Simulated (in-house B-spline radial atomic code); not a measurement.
**Os⁵²⁺: excited configurations**

Wanted: excitation energies of Os⁵²⁺ as differences of total energies (ΔSCF).

Program: in-house B-spline radial atomic code version 1. Level of theory: Dirac-Hartree-Fock, average of configuration, Fermi nucleus, basis-set limit. These are calculated values, not measurements, unless marked.

## (1) The system

| Item | Value |
| --- | --- |
| element | osmium (Z = 76) |
| charge | +52 |
| electrons | 24 |
| configuration | [Ar] 3d6 |
| Hamiltonian | Dirac-Coulomb |
| nucleus | Fermi, rms radius 5.413 fm |

Outer shells as boxes (Hund's rule):

[Ar] 3d6
```
[Ar] core
3d [↑↓][↑ ][↑ ][↑ ][↑ ]
```

The boxes draw the filling by Hund's rule, which heavy ions in jj coupling don't follow; these runs average over all states of the configuration.

Settings, as recorded:

```ini
Z = 76
electrons = 24.0
configuration = [Ar] 3d6
hamiltonian = dirac
method = hf
spin_polarised = False
nucleus = fermi
rms_radius = 5.4126
mass_number = 192
atomic_mass = 191.961478765
speed_of_light = 137.035999084
```

The reference is known from an earlier run: -14927.881593 hartree in all. Up to eight levels, counted from the top:

```csv
orbital,occupation,energy (eV),<r> (bohr)
2s1/2,2,-16243.5,0.07384
2p1/2,2,-15679.6,0.06104
2p3/2,4,-14130.7,0.06906
3s1/2,2,-5964.13,0.1858
3p1/2,2,-5723.43,0.1756
3p3/2,4,-5349.04,0.1885
3d3/2,2.4,-5005.05,0.1630
3d5/2,3.6,-4922.29,0.1670
```

## (2) [Ar] 3d5 5p1

Changes to the settings of step 1:

```diff
@@ -2,3 +2,3 @@
 electrons = 24.0
-configuration = [Ar] 3d6
+configuration = [Ar] 3d5 5p1
 hamiltonian = dirac
```

Results of the run (chosen fields of its result record, rounded):

```text
{
  "status": "converged",
  "scf [iteration, energy, orbital gradient]": [
    [1, -14745.9011554, 9.54],
    [2, -14809.4831623, 0.64],
    [3, -14809.969097, 0.287],
    [4, -14810.0685346, 0.13],
    [5, -14810.0937891, 0.0129],
    [6, -14810.0940307, 5.93e-05],
    [7, -14810.0940307, 6.25e-07]
  ],
  "energy [hartree]": {"total": -14810.0940307, "kinetic": 17070.4776522, "nuclear": -33865.1618135, "coulomb": 2189.01572416, "exact_exchange": -204.42559355},
  "breit [hartree]": {"gaunt": 19.14456, "retardation": -1.928987, "frequency_dependence": -0.3752428},
  "qed [hartree]": {"self_energy": 15.43611, "uehling": -2.992189, "wichmann_kroll": 0.1236411},
  "recoil [hartree]": 0.02848293,
  "total_with_corrections [hartree]": -14780.657649,
  "orbitals [hartree, bohr; first row names the columns]": [
    ["name", "occ", "eps", "<r>"],
    ["1s1/2", 2.0, -2855.6975, 0.017732],
    ["2s1/2", 2.0, -601.05555, 0.073798],
    ["2p1/2", 2.0, -580.38787, 0.060998],
    ["2p3/2", 4.0, -523.42127, 0.068995],
    ["3s1/2", 2.0, -221.91557, 0.18503],
    ["3p1/2", 2.0, -213.14741, 0.17482],
    ["3p3/2", 4.0, -199.24465, 0.1876],
    ["3d3/2", 2.0, -187.09474, 0.16196],
    ["3d5/2", 3.0, -184.01005, 0.1659],
    ["5p1/2", 0.33333, -65.781023, 0.58714],
    ["5p3/2", 0.66667, -63.428655, 0.60966]
  ],
  "sum_r [bohr^k]": {"-1": 445.6294, "1": 3.474883, "2": 0.9229187},
  "energy_minus_base [hartree]": 117.787562,
  "energy_minus_base_with_corrections [hartree]": 117.703006
}
```

Wall time 0.4 s (1 thread, shared host).

energy_minus_base is the energy less that of the reference run.

## (3) [Ne] 3s2 3p5 3d6 7s1

Changes to the settings of step 2:

```diff
@@ -2,3 +2,3 @@
 electrons = 24.0
-configuration = [Ar] 3d5 5p1
+configuration = [Ne] 3s2 3p5 3d6 7s1
 hamiltonian = dirac
```

Main fields:

```text
{
  "status": "converged",
  "scf [iteration, energy, orbital gradient]": [
    [1, -14691.8677681, 11.5],
    [2, -14758.7684182, 0.767],
    [3, -14759.284659, 0.345],
    [4, -14759.390234, 0.156],
    [5, -14759.4170284, 0.0169],
    [6, -14759.417286, 7.69e-05],
    [7, -14759.417286, 8.94e-07],
    [8, -14759.417286, 2.38e-08]
  ],
  "energy [hartree]": {"total": -14759.417286, "kinetic": 17002.3986218, "nuclear": -33729.8112827, "coulomb": 2169.40059445, "exact_exchange": -201.405219504},
  "breit [hartree]": {"gaunt": 18.9276, "retardation": -1.897817, "frequency_dependence": -0.3629255},
  "qed [hartree]": {"self_energy": 15.41945, "uehling": -2.992993, "wichmann_kroll": 0.1236495},
  "recoil [hartree]": 0.02836465,
  "total_with_corrections [hartree]": -14730.1719497,
  "orbitals [hartree, bohr; first row names the columns]": [
    ["name", "occ", "eps", "<r>"],
    ["1s1/2", 2.0, -2857.2098, 0.01773],
    ["2s1/2", 2.0, -601.72336, 0.073781],
    ["2p1/2", 2.0, -581.12028, 0.061037],
    ["2p3/2", 4.0, -524.09253, 0.069053],
    ["3s1/2", 2.0, -222.32764, 0.18512],
    ["3p1/2", 1.6667, -213.90641, 0.17481],
    ["3p3/2", 3.3333, -200.03243, 0.18757],
    ["3d3/2", 2.4, -187.5753, 0.16207],
    ["3d5/2", 3.6, -184.50279, 0.166],
    ["7s1/2", 1.0, -32.613313, 1.2192]
  ],
  "sum_r [bohr^k]": {"-1": 443.8485, "1": 4.073889, "2": 2.166187},
  "energy_minus_base [hartree]": 168.464307,
  "energy_minus_base_with_corrections [hartree]": 168.188706
}
```

Run time: 0.46 s. Hardware: 1 thread, shared host.

## (4) [Ar] 3d5 6s1

Changes to the settings of step 3:

```diff
@@ -2,3 +2,3 @@
 electrons = 24.0
-configuration = [Ne] 3s2 3p5 3d6 7s1
+configuration = [Ar] 3d5 6s1
 hamiltonian = dirac
```

Main fields:

```text
{
  "status": "converged",
  "scf [iteration, energy, orbital gradient]": [
    [1, -14726.8490228, 9.6],
    [2, -14790.744506, 0.619],
    [3, -14791.1806273, 0.279],
    [4, -14791.2708737, 0.126],
    [5, -14791.294171, 0.0124],
    [6, -14791.2943682, 4.67e-05],
    [7, -14791.2943682, 6.8e-07]
  ],
  "energy [hartree]": {"total": -14791.2943682, "kinetic": 17052.4979342, "nuclear": -33814.3053889, "coulomb": 2174.7812456, "exact_exchange": -204.268159162},
  "breit [hartree]": {"gaunt": 19.11066, "retardation": -1.922003, "frequency_dependence": -0.3731764},
  "qed [hartree]": {"self_energy": 15.45335, "uehling": -2.995991, "wichmann_kroll": 0.1237895},
  "recoil [hartree]": 0.02849881,
  "total_with_corrections [hartree]": -14761.8692468,
  "orbitals [hartree, bohr; first row names the columns]": [
    ["name", "occ", "eps", "<r>"],
    ["1s1/2", 2.0, -2856.4378, 0.017732],
    ["2s1/2", 2.0, -601.72084, 0.073791],
    ["2p1/2", 2.0, -581.05329, 0.060994],
    ["2p3/2", 4.0, -524.07665, 0.06899],
    ["3s1/2", 2.0, -222.48449, 0.18497],
    ["3p1/2", 2.0, -213.70577, 0.17478],
    ["3p3/2", 4.0, -199.7945, 0.18755],
    ["3d3/2", 2.0, -187.66857, 0.1619],
    ["3d5/2", 3.0, -184.581, 0.16584],
    ["6s1/2", 1.0, -45.412269, 0.876]
  ],
  "sum_r [bohr^k]": {"-1": 444.9603, "1": 3.748006, "2": 1.372013},
  "energy_minus_base [hartree]": 136.587225,
  "energy_minus_base_with_corrections [hartree]": 136.491408
}
```

Wall time 0.37 s (1 thread, shared host).

## (5) Configuration [Ne] 3s2 3p5 3d6 6f1

Changes to the settings of step 4:

```diff
@@ -2,3 +2,3 @@
 electrons = 24.0
-configuration = [Ar] 3d5 6s1
+configuration = [Ne] 3s2 3p5 3d6 6f1
 hamiltonian = dirac
```

Main fields:

```text
{
  "status": "converged",
  "scf [iteration, energy, orbital gradient]": [
    [1, -14699.2615669, 11.6],
    [2, -14766.2059975, 0.768],
    [3, -14766.7182562, 0.346],
    [4, -14766.8231075, 0.156],
    [5, -14766.8497516, 0.0168],
    [6, -14766.8500055, 8.01e-05],
    [7, -14766.8500055, 9.94e-07],
    [8, -14766.8500055, 1.68e-08]
  ],
  "energy [hartree]": {"total": -14766.8500055, "kinetic": 17007.2619449, "nuclear": -33751.3496165, "coulomb": 2178.68706254, "exact_exchange": -201.44939645},
  "breit [hartree]": {"gaunt": 18.9172, "retardation": -1.896996, "frequency_dependence": -0.3630515},
  "qed [hartree]": {"self_energy": 15.40637, "uehling": -2.990584, "wichmann_kroll": 0.1235532},
  "recoil [hartree]": 0.02837517,
  "total_with_corrections [hartree]": -14737.6251389,
  "orbitals [hartree, bohr; first row names the columns]": [
    ["name", "occ", "eps", "<r>"],
    ["1s1/2", 2.0, -2856.8546, 0.01773],
    ["2s1/2", 2.0, -601.3087, 0.073781],
    ["2p1/2", 2.0, -580.72117, 0.061035],
    ["2p3/2", 4.0, -523.68769, 0.069051],
    ["3s1/2", 2.0, -221.91617, 0.18515],
    ["3p1/2", 1.6667, -213.50002, 0.17483],
    ["3p3/2", 3.3333, -199.63043, 0.18759],
    ["3d3/2", 2.4, -187.16743, 0.16209],
    ["3d5/2", 3.6, -184.09556, 0.16603],
    ["6f5/2", 0.42857, -40.110625, 0.87584],
    ["6f7/2", 0.57143, -39.99798, 0.87887]
  ],
  "sum_r [bohr^k]": {"-1": 444.1318, "1": 3.732602, "2": 1.382055},
  "energy_minus_base [hartree]": 161.031588,
  "energy_minus_base_with_corrections [hartree]": 160.735516
}
```

It took 0.71 s on 1 thread, shared host.

## (6) [Ne] 3s2 3p5 3d6 5p1

Changes to the settings of step 5:

```diff
@@ -2,3 +2,3 @@
 electrons = 24.0
-configuration = [Ne] 3s2 3p5 3d6 6f1
+configuration = [Ne] 3s2 3p5 3d6 5p1
 hamiltonian = dirac
```

Main fields:

```text
{
  "status": "converged",
  "scf [iteration, energy, orbital gradient]": [
    [1, -14723.8064534, 11.6],
    [2, -14790.3021003, 0.804],
    [3, -14790.8429289, 0.36],
    [4, -14790.9529206, 0.162],
    [5, -14790.9806056, 0.0176],
    [6, -14790.9808881, 7.27e-05],
    [7, -14790.9808881, 8.88e-07],
    [8, -14790.9808881, 1.67e-08]
  ],
  "energy [hartree]": {"total": -14790.9808881, "kinetic": 17034.883868, "nuclear": -33816.7359787, "coulomb": 2192.51576184, "exact_exchange": -201.644539206},
  "breit [hartree]": {"gaunt": 18.97112, "retardation": -1.906071, "frequency_dependence": -0.36487},
  "qed [hartree]": {"self_energy": 15.41034, "uehling": -2.990696, "wichmann_kroll": 0.1235611},
  "recoil [hartree]": 0.02838004,
  "total_with_corrections [hartree]": -14761.7091227,
  "orbitals [hartree, bohr; first row names the columns]": [
    ["name", "occ", "eps", "<r>"],
    ["1s1/2", 2.0, -2856.0394, 0.01773],
    ["2s1/2", 2.0, -600.66423, 0.07379],
    ["2p1/2", 2.0, -580.05079, 0.061042],
    ["2p3/2", 4.0, -523.03691, 0.06906],
    ["3s1/2", 2.0, -221.40336, 0.18519],
    ["3p1/2", 1.6667, -212.9844, 0.17486],
    ["3p3/2", 3.3333, -199.12267, 0.18763],
    ["3d3/2", 2.4, -186.63309, 0.16215],
    ["3d5/2", 3.6, -183.56466, 0.16609],
    ["5p1/2", 0.33333, -65.745136, 0.58744],
    ["5p3/2", 0.66667, -63.394348, 0.60996]
  ],
  "sum_r [bohr^k]": {"-1": 444.9922, "1": 3.458157, "2": 0.9164475},
  "energy_minus_base [hartree]": 136.900705,
  "energy_minus_base_with_corrections [hartree]": 136.651532
}
```

Wall time 0.52 s (1 thread, shared host).

## (7) All configurations in order

| net move | configuration | energy above the reference (eV) | with Breit, QED, recoil (eV) | largest <r> (bohr) |
| --- | --- | --- | --- | --- |
| 3d → 5p | [Ar] 3d5 5p1 | 3205.16 | 3202.86 | 0.610 |
| 3d → 6s | [Ar] 3d5 6s1 | 3716.73 | 3714.12 | 0.876 |
| 3p → 5p | [Ne] 3s2 3p5 3d6 5p1 | 3725.26 | 3718.48 | 0.610 |
| 3p → 6f | [Ne] 3s2 3p5 3d6 6f1 | 4381.89 | 4373.84 | 0.879 |
| 3p → 7s | [Ne] 3s2 3p5 3d6 7s1 | 4584.15 | 4576.65 | 1.22 |

Quantum defects of the promoted electron, δ = n − ζ/√(−2ε) with ζ = 53 and ε its orbital energy in hartree:

| promotion | δ |
| --- | --- |
| 3d → 5p | 0.323 |
| 3d → 6s | 0.439 |
| 3p → 5p | 0.322 |
| 3p → 6f | 0.078 |
| 3p → 7s | 0.438 |

The energies run from 3205.16 eV (3d → 5p) to 4584.15 eV (3p → 7s). Of those tabulated, the defect is largest for 6s (0.44) and least for 6f (0.08); at this charge much of the defect is relativistic. Two partly filled shells share a symmetry and can mix in the average, which may lower the energy, for: 3p → 5p. These are averages over configurations, without correlation, not spectroscopic levels.
